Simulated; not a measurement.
# Na3IrN6O12: checks on the settings of a gradient run, part 2 of 2

Aim: follow the field gradients at the nuclei of Na3IrN6O12 through further changes. The cell is a COD entry. Its positions were relaxed in an earlier run. Planned: a check of width with algorithm with grid; a check of shift with total_charge.

DFT, PBE, plane-wave PAW, default files, scalar-relativistic, as far as a step names no other. Earlier steps stand in the parts before.

### Step 3. A check on settings: kpoints.mp_grid.shift = [0.5, 0.5, 0.5], total_charge = 1

input.yaml reads:

```yaml
crystal:
  lattice:
    - [3.9835060103, 2.2998782673, 4.9373822843]
    - [-3.9835060103, 2.2998782673, 4.9373822843]
    - [0.0, -4.5997565347, 4.9373822843]
  atoms:
    - { symbol: Na, position: [0.5, 0.5, 0.5] }
    - { symbol: Na, position: [0.266296157, 0.266296157, 0.266296157] }
    - { symbol: Na, position: [0.733703843, 0.733703843, 0.733703843] }
    - { symbol: Ir, position: [0.0, 0.0, 0.0] }
    - { symbol: "N", position: [0.2026660752, 0.2026660752, 0.825376008] }
    - { symbol: "N", position: [0.825376008, 0.2026660752, 0.2026660752] }
    - { symbol: "N", position: [0.2026660752, 0.825376008, 0.2026660752] }
    - { symbol: "N", position: [0.7973339248, 0.7973339248, 0.174623992] }
    - { symbol: "N", position: [0.7973339248, 0.174623992, 0.7973339248] }
    - { symbol: "N", position: [0.174623992, 0.7973339248, 0.7973339248] }
    - { symbol: O, position: [0.2850100344, 0.2850100344, 0.911378617] }
    - { symbol: O, position: [0.911378617, 0.2850100344, 0.2850100344] }
    - { symbol: O, position: [0.2850100344, 0.911378617, 0.2850100344] }
    - { symbol: O, position: [0.7149899656, 0.7149899656, 0.088621383] }
    - { symbol: O, position: [0.7149899656, 0.088621383, 0.7149899656] }
    - { symbol: O, position: [0.088621383, 0.7149899656, 0.7149899656] }
    - { symbol: O, position: [0.2428512117, 0.2428512117, 0.6263231249] }
    - { symbol: O, position: [0.6263231249, 0.2428512117, 0.2428512117] }
    - { symbol: O, position: [0.2428512117, 0.6263231249, 0.2428512117] }
    - { symbol: O, position: [0.7571487883, 0.7571487883, 0.3736768751] }
    - { symbol: O, position: [0.7571487883, 0.3736768751, 0.7571487883] }
    - { symbol: O, position: [0.3736768751, 0.7571487883, 0.7571487883] }
kpoints:
  mp_grid: { grid: [3, 3, 3], shift: [0.5, 0.5, 0.5] }
scf:
  occupations: { method: fermi_dirac, width: 0.02 }
hamiltonian:
  xc: pbe
  pseudopotentials: { kind: paw }
output:
  forces: true
  stress: true
  populations: true
  efg:
    quadrupole_moments_barn: { Na: 0.104, Ir: 0.751, "N": 0.02044, O: -0.02558 }
    contact_densities: true
  write_density: true
  write_potential: true
  elf: true
  volumetric_format: npy
total_charge: 1
```

Started as:

```
$ dft run input.yaml --threads 1 --pin off --max-ram 3072MiB --backend cpu --events-out ev --progress --plain --runs-dir out
```

Standard output:

```text
Warning: RAYON_NUM_THREADS=1 ignored (pool sized by the plan → 1); use --threads N
Ir: output.efg is read without spin–orbit coupling, which moves field gradients at and beside such atoms by some per cent and up to a factor of two; PAW files take it under magnetization.noncollinear and magnetization.spin_orbit
[... 11 set-up lines as earlier in the session ...]
Crystal: 22 atoms, lattice volume = 271.405 Å³
Basis set: ecut = 420 eV, 5261 PW (Γ), exchange–correlation on 96×96×96 points (8 copies of the dense FFT grid, shifted against one another)
Bands: 95, of which v1, the nominal top of the filled ones, is band 73 counted from 1 (72 counted from 0)
[... 2 set-up lines as earlier in the session ...]
k-points: 6 of 27
[... 9 set-up lines as earlier in the session ...]
Initial density: superposition of atomic densities (neutral atoms scaled as one to the charged cell's electrons: chi_scale 0, normalization atom), corrected by the library's trained network
[... 2 set-up lines as earlier in the session ...]
SCF iter   1: F=—  HF=-25497.297784 eV  |F-HF|=—  |Δ(HF+E_count)|=         —  Δρ=2.18e-2  dr2=1.79e0  ethr=1.77e-3  ⟨swp⟩=6.7  Hψ=2300  notcnv=0  defer=37
preconditioner: auto → LDOS  [insulator: Δε(μ)=0.046 eV  Ē_g=17.774 eV  σ=0.020 eV  W_gap=0.52  n_scr=68 (ndim 8)  ℏωp=25.8 eV  f_vac=0.161  D(μ)=8.99/eV (n_scr^D=68)  ε∞_Penn≈3.1  β→1.0]
SCF iter   2: F=—  HF=-25498.010337 eV  |F-HF|=—  |Δ(HF+E_count)|=   7.13e-1  Δρ=4.90e-2  dr2=1.13e1  ethr=1.24e-3  ⟨swp⟩=3.0  Hψ=1170  notcnv=0  defer=84  recentre
SCF iter   3: F=—  HF=-25496.981261 eV  |F-HF|=—  |Δ(HF+E_count)|=    1.03e0  Δρ=9.85e-3  dr2=3.76e-1  ethr=1.24e-3  ⟨swp⟩=3.0  Hψ=1053  notcnv=0  defer=84
SCF iter   4: F=—  HF=-25496.909925 eV  |F-HF|=—  |Δ(HF+E_count)|=   7.13e-2  Δρ=3.13e-3  dr2=3.90e-2  ethr=2.59e-4  ⟨swp⟩=2.0  Hψ=791  notcnv=0  defer=84
SCF iter   5: F=—  HF=-25496.906189 eV  |F-HF|=—  |Δ(HF+E_count)|=   3.74e-3  Δρ=1.66e-3  dr2=9.73e-3  ethr=2.69e-5  ⟨swp⟩=2.2  Hψ=755  notcnv=0  defer=84
SCF iter   6: F=—  HF=-25496.904967 eV  |F-HF|=—  |Δ(HF+E_count)|=   1.22e-3  Δρ=8.48e-4  dr2=2.38e-3  ethr=6.71e-6  ⟨swp⟩=2.0  Hψ=789  notcnv=0  defer=84
SCF iter   7: F=—  HF=-25496.904788 eV  |F-HF|=—  |Δ(HF+E_count)|=   1.79e-4  Δρ=3.61e-4  dr2=2.06e-4  ethr=1.64e-6  ⟨swp⟩=2.3  Hψ=729  notcnv=0  defer=84
SCF iter   8: F=—  HF=-25496.904784 eV  |F-HF|=—  |Δ(HF+E_count)|=   4.85e-6  Δρ=2.03e-4  dr2=9.99e-5  ethr=1.42e-7  ⟨swp⟩=2.2  Hψ=787  notcnv=0  defer=84
SCF iter   9: F=—  HF=-25496.904468 eV  |F-HF|=—  |Δ(HF+E_count)|=   3.15e-4  Δρ=7.86e-5  dr2=1.90e-5  ethr=6.89e-8  ⟨swp⟩=2.3  Hψ=824  notcnv=0  defer=84
SCF iter  10: F=—  HF=-25496.904466 eV  |F-HF|=—  |Δ(HF+E_count)|=   2.92e-6  Δρ=1.63e-5  dr2=7.66e-7  ethr=1.31e-8  ⟨swp⟩=2.0  Hψ=791  notcnv=0  defer=84
SCF iter  11: F=—  HF=-25496.904466 eV  |F-HF|=—  |Δ(HF+E_count)|=   1.03e-7  Δρ=5.58e-6  dr2=1.17e-7  ethr=5.28e-10  ⟨swp⟩=2.2  Hψ=787  notcnv=0  defer=84
SCF iter  12: F=-25496.904466 eV  HF=-25496.904466 eV  |F-HF|=1.96e-8  |Δ(HF+E_count)|=   3.81e-9  Δρ=3.04e-6  dr2=2.58e-8  ethr=6.90e-11  ⟨swp⟩=17.2  Hψ=3972  notcnv=0
SCF 1 converged in 12 iterations: F = -25496.904466 eV  dr2 = 2.58e-8
SCF converged after 12 iterations
Free energy (F): -25496.904466 eV
Harris-Foulkes:  -25496.904466 eV  (|F-HF|=1.96e-8)
Internal energy: -25496.893153 eV  (E = F + TS)
E sigma→0 (E₀):  -25496.898809 eV
Entropy (-TS):   -0.011312 eV (-0.514 meV/atom)
Fermi energy:    2.882768 eV
--- Per-component energies (eV) ---
  E_band       = -1663.305240
  E_kinetic    = 3838.899286
  E_local      = -13612.919959  (includes V_loc(G=0)·N_el)
  E_nonlocal   = 1271.171747
  E_hartree    = 4863.783945
  E_xc         = -1601.892905
  E_vxc        = -1999.316824  (∫ρ·V_xc dr)
  E_paw        = -12668.101227  (= ΣΔE_a)
  E_vpaw       = -888.735890  (= ΣTr[D̂ρ^β])
  E_aug_tail   = 0.029945  (compensation charges beyond the density's cutoff)
  E_ewald      = -7587.863985
  E_smearing   = -0.011312  (= −TS)
  E_closure    = -0.000000  (closes the sum)
  E_deformation_potential = 11.069638  (in the stress; not in F)
  Σ components = -25496.904466   (vs F -25496.904466, Δ=0.00e0)
--- Forces (eV/Å), atoms counted from 1 ---
  atom   1  Na     0.00000000    -0.00000000    -0.00000000
  atom   2  Na    -0.00000000    -0.00000000     0.01669588
  atom   3  Na     0.00000000     0.00000000    -0.01669588
  atom   4  Ir     0.00000000     0.00000000     0.00000000
  atom   5  N      0.00000000     0.94894944     0.59609775
  atom   6  N     -0.82181433    -0.47447472     0.59609775
  atom   7  N      0.82181433    -0.47447472     0.59609775
  atom   8  N     -0.00000000    -0.94894944    -0.59609775
  atom   9  N     -0.82181433     0.47447472    -0.59609775
  atom  10  N      0.82181433     0.47447472    -0.59609775
  atom  11  O     -0.00000000    -0.35979452    -0.29064341
  atom  12  O      0.31159119     0.17989726    -0.29064341
  atom  13  O     -0.31159119     0.17989726    -0.29064341
  atom  14  O     -0.00000000     0.35979452     0.29064341
  atom  15  O      0.31159119    -0.17989726     0.29064341
  atom  16  O     -0.31159119    -0.17989726     0.29064341
  atom  17  O     -0.00000000    -0.57494953    -0.19925101
  atom  18  O      0.49792090     0.28747477    -0.19925101
  atom  19  O     -0.49792090     0.28747477    -0.19925101
  atom  20  O      0.00000000     0.57494953     0.19925101
  atom  21  O      0.49792090    -0.28747477     0.19925101
  atom  22  O     -0.49792090    -0.28747477     0.19925101
  max |Σ_I F_I| component: 1.11e-16 eV/Å
--- Stress (GPa, compression-positive) ---
        1.469559       0.000000       0.000000
        0.000000       1.469559      -0.000000
        0.000000      -0.000000       3.001472
  P = ⅓ Tr σ = 1.9802 GPa (19.802 kbar)
--- PAW observables at the nuclei: V_zz in 10²¹ V/m², potentials from the cell's mean, atoms counted from 1 ---
  atom   1  Na V_zz =    -0.208565   η = 0.0000   by run symmetry: allowed   C_q = -0.5245 MHz
            electrostatic potential = -977.303252 V   contact ρ = 5903.870259 e/Å³
  atom   2  Na V_zz =    -0.709881   η = 0.0000   by run symmetry: allowed   C_q = -1.7851 MHz
            electrostatic potential = -977.509256 V   contact ρ = 5903.857651 e/Å³
  atom   3  Na V_zz =    -0.709881   η = 0.0000   by run symmetry: allowed   C_q = -1.7851 MHz
            electrostatic potential = -977.509256 V   contact ρ = 5903.857651 e/Å³
  atom   4  Ir V_zz =   -12.025677   η = 0.0000   by run symmetry: allowed   C_q = -218.3755 MHz
            electrostatic potential = -15770.840781 V   contact ρ = 11166031.851988 e/Å³
  atom   5  N  V_zz =    -5.220061   η = 0.0611   by run symmetry: allowed   C_q = -2.5799 MHz
            electrostatic potential = -504.830259 V   contact ρ = 1415.153130 e/Å³
  atom   6  N  V_zz =    -5.220061   η = 0.0611   by run symmetry: allowed   C_q = -2.5799 MHz
            electrostatic potential = -504.830259 V   contact ρ = 1415.153130 e/Å³
  atom   7  N  V_zz =    -5.220061   η = 0.0611   by run symmetry: allowed   C_q = -2.5799 MHz
            electrostatic potential = -504.830259 V   contact ρ = 1415.153130 e/Å³
  atom   8  N  V_zz =    -5.220061   η = 0.0611   by run symmetry: allowed   C_q = -2.5799 MHz
            electrostatic potential = -504.830259 V   contact ρ = 1415.153130 e/Å³
  atom   9  N  V_zz =    -5.220061   η = 0.0611   by run symmetry: allowed   C_q = -2.5799 MHz
            electrostatic potential = -504.830259 V   contact ρ = 1415.153130 e/Å³
  atom  10  N  V_zz =    -5.220061   η = 0.0611   by run symmetry: allowed   C_q = -2.5799 MHz
            electrostatic potential = -504.830259 V   contact ρ = 1415.153130 e/Å³
  atom  11  O  V_zz =   -18.303105   η = 0.7647   by run symmetry: allowed   C_q = +11.3209 MHz
            electrostatic potential = -617.422823 V   contact ρ = 2160.498091 e/Å³
  atom  12  O  V_zz =   -18.303105   η = 0.7647   by run symmetry: allowed   C_q = +11.3209 MHz
            electrostatic potential = -617.422823 V   contact ρ = 2160.498091 e/Å³
  atom  13  O  V_zz =   -18.303105   η = 0.7647   by run symmetry: allowed   C_q = +11.3209 MHz
            electrostatic potential = -617.422823 V   contact ρ = 2160.498091 e/Å³
  atom  14  O  V_zz =   -18.303105   η = 0.7647   by run symmetry: allowed   C_q = +11.3209 MHz
            electrostatic potential = -617.422823 V   contact ρ = 2160.498091 e/Å³
  atom  15  O  V_zz =   -18.303105   η = 0.7647   by run symmetry: allowed   C_q = +11.3209 MHz
            electrostatic potential = -617.422823 V   contact ρ = 2160.498091 e/Å³
  atom  16  O  V_zz =   -18.303105   η = 0.7647   by run symmetry: allowed   C_q = +11.3209 MHz
            electrostatic potential = -617.422823 V   contact ρ = 2160.498091 e/Å³
  atom  17  O  V_zz =   -18.571330   η = 0.8436   by run symmetry: allowed   C_q = +11.4868 MHz
            electrostatic potential = -617.484411 V   contact ρ = 2160.010696 e/Å³
  atom  18  O  V_zz =   -18.571330   η = 0.8436   by run symmetry: allowed   C_q = +11.4868 MHz
            electrostatic potential = -617.484411 V   contact ρ = 2160.010696 e/Å³
  atom  19  O  V_zz =   -18.571330   η = 0.8436   by run symmetry: allowed   C_q = +11.4868 MHz
            electrostatic potential = -617.484411 V   contact ρ = 2160.010696 e/Å³
  atom  20  O  V_zz =   -18.571330   η = 0.8436   by run symmetry: allowed   C_q = +11.4868 MHz
            electrostatic potential = -617.484411 V   contact ρ = 2160.010696 e/Å³
  atom  21  O  V_zz =   -18.571330   η = 0.8436   by run symmetry: allowed   C_q = +11.4868 MHz
            electrostatic potential = -617.484411 V   contact ρ = 2160.010696 e/Å³
  atom  22  O  V_zz =   -18.571330   η = 0.8436   by run symmetry: allowed   C_q = +11.4868 MHz
            electrostatic potential = -617.484411 V   contact ρ = 2160.010696 e/Å³
--- Band table (eV; the first three rows and the last of 6) ---
  k-point 0: bands = ["-88.5549", "-45.8296", "-45.7122", "-45.7122", "-45.5241", "-45.5241", "-45.3696", "-21.6028", "-21.4445", "-21.4445", "-21.3773", "-21.3761", "-21.3761", "-17.7923", "-17.7498", "-17.7498", "-17.7283", "-17.6937", "-17.6937", "-17.6915", "-17.6915", "-17.6888", "-17.0486", "-16.9555", "-16.9555", "-16.9212", "-16.9041", "-16.9041", "-8.2381", "-7.4944", "-7.4944", "-7.1780", "-7.0640", "-7.0640", "-5.1349", "-4.3876", "-4.3876", "-4.2376", "-4.2376", "-4.1308", "-3.9995", "-3.9836", "-3.9836", "-3.7338", "-3.7319", "-3.6600", "-3.6600", "-3.5955", "-3.5955", "-3.0739", "-3.0739", "-2.8867", "0.6610", "0.8696", "0.8696", "1.1195", "1.1195", "1.2150", "1.2435", "1.2435", "1.3309", "1.5238", "1.5238", "1.5994", "1.8335", "2.1516", "2.1516", "2.4113", "2.4113", "2.4790", "2.6418", "2.6864", "2.6864", "5.7859", "5.7859", "6.0950", "6.3867", "6.3867", "6.4376", "7.4638", "7.4638", "10.0843", "11.7436", "11.8495", "12.4407", "12.8805", "12.8805", "12.9380", "13.5366", "13.5366", "13.7972", "14.3999", "14.3999", "14.7506", "14.7506"]
  k-point 1: bands = ["-88.5549", "-45.8296", "-45.7122", "-45.7122", "-45.5241", "-45.5241", "-45.3696", "-21.5757", "-21.4697", "-21.4160", "-21.4053", "-21.3933", "-21.3694", "-17.7805", "-17.7499", "-17.7495", "-17.7104", "-17.6954", "-17.6949", "-17.6901", "-17.6476", "-17.6468", "-17.0780", "-17.0055", "-16.9492", "-16.9474", "-16.9169", "-16.9107", "-8.1073", "-7.5772", "-7.5559", "-7.2432", "-7.0443", "-6.9862", "-5.0182", "-4.4431", "-4.4140", "-4.3326", "-4.2206", "-4.0757", "-4.0554", "-4.0266", "-3.8966", "-3.8375", "-3.7462", "-3.6663", "-3.6157", "-3.5552", "-3.4387", "-3.1864", "-3.0283", "-3.0053", "0.7124", "0.9204", "0.9618", "1.0264", "1.0426", "1.1343", "1.1375", "1.4149", "1.4611", "1.4742", "1.6527", "1.6529", "1.7992", "2.1151", "2.1714", "2.2467", "2.3372", "2.4325", "2.5755", "2.7007", "2.9519", "5.6656", "5.8308", "6.0065", "6.2794", "6.4381", "6.5581", "7.3900", "7.3935", "10.7833", "11.3020", "12.0201", "12.3513", "12.4522", "12.7269", "13.1895", "13.3727", "13.5012", "13.7966", "13.8925", "14.5433", "14.6741", "14.8566"]
  k-point 2: bands = ["-88.5549", "-45.8296", "-45.7122", "-45.7122", "-45.5241", "-45.5241", "-45.3696", "-21.5953", "-21.4557", "-21.4452", "-21.3865", "-21.3753", "-21.3637", "-17.7849", "-17.7530", "-17.7498", "-17.7287", "-17.7010", "-17.6940", "-17.6931", "-17.6912", "-17.6814", "-17.0396", "-16.9668", "-16.9557", "-16.9291", "-16.9038", "-16.8960", "-8.1745", "-7.5830", "-7.4936", "-7.1859", "-7.0633", "-7.0625", "-5.0778", "-4.4327", "-4.3739", "-4.2087", "-4.2010", "-4.1072", "-3.9911", "-3.9614", "-3.9023", "-3.8636", "-3.8363", "-3.7220", "-3.6629", "-3.5952", "-3.5150", "-3.0798", "-3.0693", "-2.8910", "0.7059", "0.8767", "0.9580", "1.0158", "1.0533", "1.1914", "1.2681", "1.2900", "1.4371", "1.5011", "1.5669", "1.7022", "1.7459", "2.1002", "2.1649", "2.3245", "2.4293", "2.5174", "2.6455", "2.6608", "2.6764", "5.7496", "5.8175", "5.9862", "6.3076", "6.4140", "6.5682", "7.3459", "7.4586", "10.3057", "11.7232", "11.9736", "12.4151", "12.5847", "12.6331", "12.9484", "13.5763", "13.8115", "13.9199", "14.3981", "14.4276", "14.5803", "14.7750"]
  k-point 5: bands = ["-88.5548", "-45.8296", "-45.7122", "-45.7122", "-45.5241", "-45.5241", "-45.3696", "-21.5341", "-21.4526", "-21.4190", "-21.4190", "-21.4098", "-21.4098", "-17.7632", "-17.7489", "-17.7489", "-17.6499", "-17.6499", "-17.6496", "-17.6496", "-17.6423", "-17.6405", "-17.1212", "-17.0417", "-16.9898", "-16.9898", "-16.9486", "-16.9486", "-8.0584", "-7.5671", "-7.5671", "-7.2303", "-6.9862", "-6.9862", "-4.9413", "-4.4734", "-4.4734", "-4.3532", "-4.3532", "-4.2458", "-4.1696", "-3.9663", "-3.9663", "-3.7072", "-3.5705", "-3.5705", "-3.3956", "-3.3956", "-3.3850", "-3.2905", "-3.2199", "-3.2199", "0.6766", "0.8577", "0.8577", "1.1071", "1.1071", "1.1124", "1.1124", "1.4229", "1.4737", "1.5645", "1.6422", "1.6422", "1.7786", "1.8748", "2.1866", "2.1866", "2.4661", "2.4661", "2.5919", "2.9619", "2.9619", "5.6566", "5.6566", "6.3041", "6.3389", "6.3389", "6.3529", "7.4565", "7.4565", "11.1626", "11.2848", "11.9532", "12.1764", "12.6764", "12.6764", "12.9053", "12.9053", "12.9108", "13.8527", "13.8527", "14.7989", "14.7989", "14.8086"]
--- Löwdin populations: 22 sites ---
  site symbol       q [e]
     0     Na      8.3060
     1     Na      8.2478
     2     Na      8.2478
     3     Ir     16.0462
     4      N      4.5809
     5      N      4.5809
     6      N      4.5809
     7      N      4.5809
     8      N      4.5809
     9      N      4.5809
    10      O      6.2797
    11      O      6.2797
    12      O      6.2797
    13      O      6.2797
    14      O      6.2797
    15      O      6.2797
    16      O      6.3198
    17      O      6.3198
    18      O      6.3198
    19      O      6.3198
    20      O      6.3198
    21      O      6.3198
  spilling = 0.007378 (of n_electrons = 145.000000)
```

Wall time 15 s (1 thread of Intel Xeon Platinum 8488C (Sapphire Rapids), shared host); peak memory 0.71 GiB.

The run ends with no gap over 0.1 eV on the mesh, largest force 1.121 eV/Å, pressure 2.0 GPa. The extra charge sits in the bands of this small cell, so the Fermi level lies in a band.

What changed since step 1 (V_zz in 10²¹ V/m²):

```tsv
site	atoms	V_zz, PBE relaxed	V_zz, new settings	η, PBE relaxed	η, new settings
Na1	1	-0.27	-0.21	0.00	0.00
Na2	2, 3	-0.81	-0.71	0.00	0.00
Ir	4	-2.56	-12.03	0.00	0.00
N	5, 6, 7, …	-5.90	-5.22	0.02	0.06
O11	11, 12, 13, …	-19.99	-18.30	0.64	0.76
O17	17, 18, 19, …	-19.78	-18.57	0.74	0.84
```

The sizes of the gradients above 0.15 moved by 12 % in the median, over a factor of two at the site that moves most (small gradients counted from 0.15; Ir, -2.56 to -12.03).

Density in a lattice plane of the grid's cell (edges 6.75 and 6.75 Å, at 0.266 of the third edge), which holds Na and O.

Values in e/Å³, 12 rows by 12 columns:
```
 0.11  0.35  1.17  5.34  5.25  0.46  0.03  0.04  0.17  0.28  0.15  0.09
 0.10  0.61  2.31  2.68  2.38  0.46  0.05  0.07  0.52  1.85  0.88  0.15
 0.07  0.32  1.82  1.59  0.37  0.12  0.04  0.08  0.37  2.07  1.85  0.28
 0.05  0.27  2.80  4.59  0.77  0.07  0.03  0.08  0.18  0.37  0.52  0.17
 0.02  0.14  1.85  5.63  1.73  0.13  0.02  0.04  0.08  0.08  0.07  0.04
 0.01  0.03  0.18  0.57  0.41  0.09  0.03  0.02  0.03  0.04  0.05  0.03
 0.10  0.02  0.09  0.15  0.06  0.04  0.09  0.13  0.07  0.12  0.46  0.46
 0.99  0.10  1.12  7.32  0.94  0.06  0.41  1.73  0.77  0.37  2.38  5.25
 2.36  0.21  1.00 16.29  7.32  0.15  0.57  5.63  4.59  1.59  2.68  5.34
 0.56  0.13  0.09  1.00  1.12  0.09  0.18  1.85  2.80  1.82  2.31  1.17
 0.10  0.06  0.13  0.21  0.10  0.02  0.03  0.14  0.27  0.32  0.61  0.35
 0.07  0.10  0.56  2.36  0.99  0.10  0.01  0.02  0.05  0.07  0.10  0.11
```
Columns run along the first of these edges and rows up along the second, over one cell in 12 and 12 even steps from the bottom left corner. Atoms in the plane (fractional): Na at (0.27, 0.27), O at (0.29, 0.91), O at (0.91, 0.29).

ELF in the same plane.

Values, 12 rows by 12 columns:
```
0.16 0.51 0.59 0.46 0.69 0.74 0.02 0.04 0.25 0.24 0.07 0.06
0.09 0.73 0.59 0.74 0.76 0.77 0.03 0.03 0.43 0.72 0.39 0.07
0.02 0.33 0.71 0.55 0.16 0.18 0.02 0.05 0.15 0.69 0.72 0.24
0.02 0.48 0.71 0.61 0.62 0.07 0.02 0.22 0.13 0.15 0.43 0.25
0.01 0.56 0.87 0.69 0.89 0.51 0.01 0.06 0.22 0.05 0.03 0.04
0.00 0.07 0.56 0.76 0.72 0.24 0.01 0.01 0.02 0.02 0.03 0.02
0.37 0.01 0.03 0.04 0.03 0.01 0.24 0.51 0.07 0.18 0.77 0.74
0.84 0.07 0.52 0.55 0.46 0.03 0.72 0.89 0.62 0.16 0.76 0.69
0.91 0.35 0.42 0.32 0.55 0.04 0.76 0.69 0.61 0.55 0.74 0.46
0.64 0.29 0.02 0.42 0.52 0.03 0.56 0.87 0.71 0.71 0.59 0.59
0.06 0.02 0.29 0.35 0.07 0.01 0.07 0.56 0.48 0.33 0.73 0.51
0.05 0.06 0.64 0.91 0.84 0.37 0.00 0.01 0.02 0.02 0.09 0.16
```
Columns run along the first of these edges and rows up along the second, over one cell in 12 and 12 even steps from the bottom left corner. Atoms in the plane (fractional): Na at (0.27, 0.27), O at (0.29, 0.91), O at (0.91, 0.29).

Both are smooth fields of the valence electrons: close to the nuclei they are not physical.

Maxima of ELF outside the ion cores: 0.92 in the shell around N, 0.6 Å from N; 0.92 beside O, off the lines to its neighbours, 0.7 Å from O; 0.82 on the N–O line, 0.6 Å from N.

### Step 4. Outcome

This closing draws on all 2 parts.

| quantity | value |
| --- | --- |
| state (step 1) | gap on the mesh 2.70 eV, largest force 0.010 eV/Å, pressure 1.9 GPa |
| V_zz by site, step 1 (10²¹ V/m²) | Na1 -0.27, Na2 -0.81, Ir -2.56, N -5.90, O11 -19.99, O17 -19.78 |
| largest C_Q in size, step 1 | 46.5 MHz, ¹⁹³Ir at Ir |
| step 2 (scf.occupations.width = 0.1, scf.algorithm = density_mixing, kpoints.mp_grid.grid = [2, 2, 2]) against step 1 | 0.1 % in the median, 1.6 % at the site that moves most (small gradients counted from 0.15; Ir, -2.561 to -2.520); coarse settings |
| step 3 (kpoints.mp_grid.shift = [0.5, 0.5, 0.5], total_charge = 1) against step 1 | 12 % in the median, over a factor of two at the site that moves most (small gradients counted from 0.15; Ir, -2.56 to -12.03) |

**Reading.** Site O11 (1 N at 1.24 Å; also 2 Na at 2.33–2.88 Å, 1 Ir at 2.93 Å) carries the largest gradient. Spin–orbit coupling is left out, which by the program's warning shifts gradients at and beside Ir by some per cent, and by up to a factor of two. The gap, too, lacks spin–orbit coupling.

These are semilocal Kohn-Sham gaps, which aren't the measured quantity. Such gaps usually fall short of the measured ones.
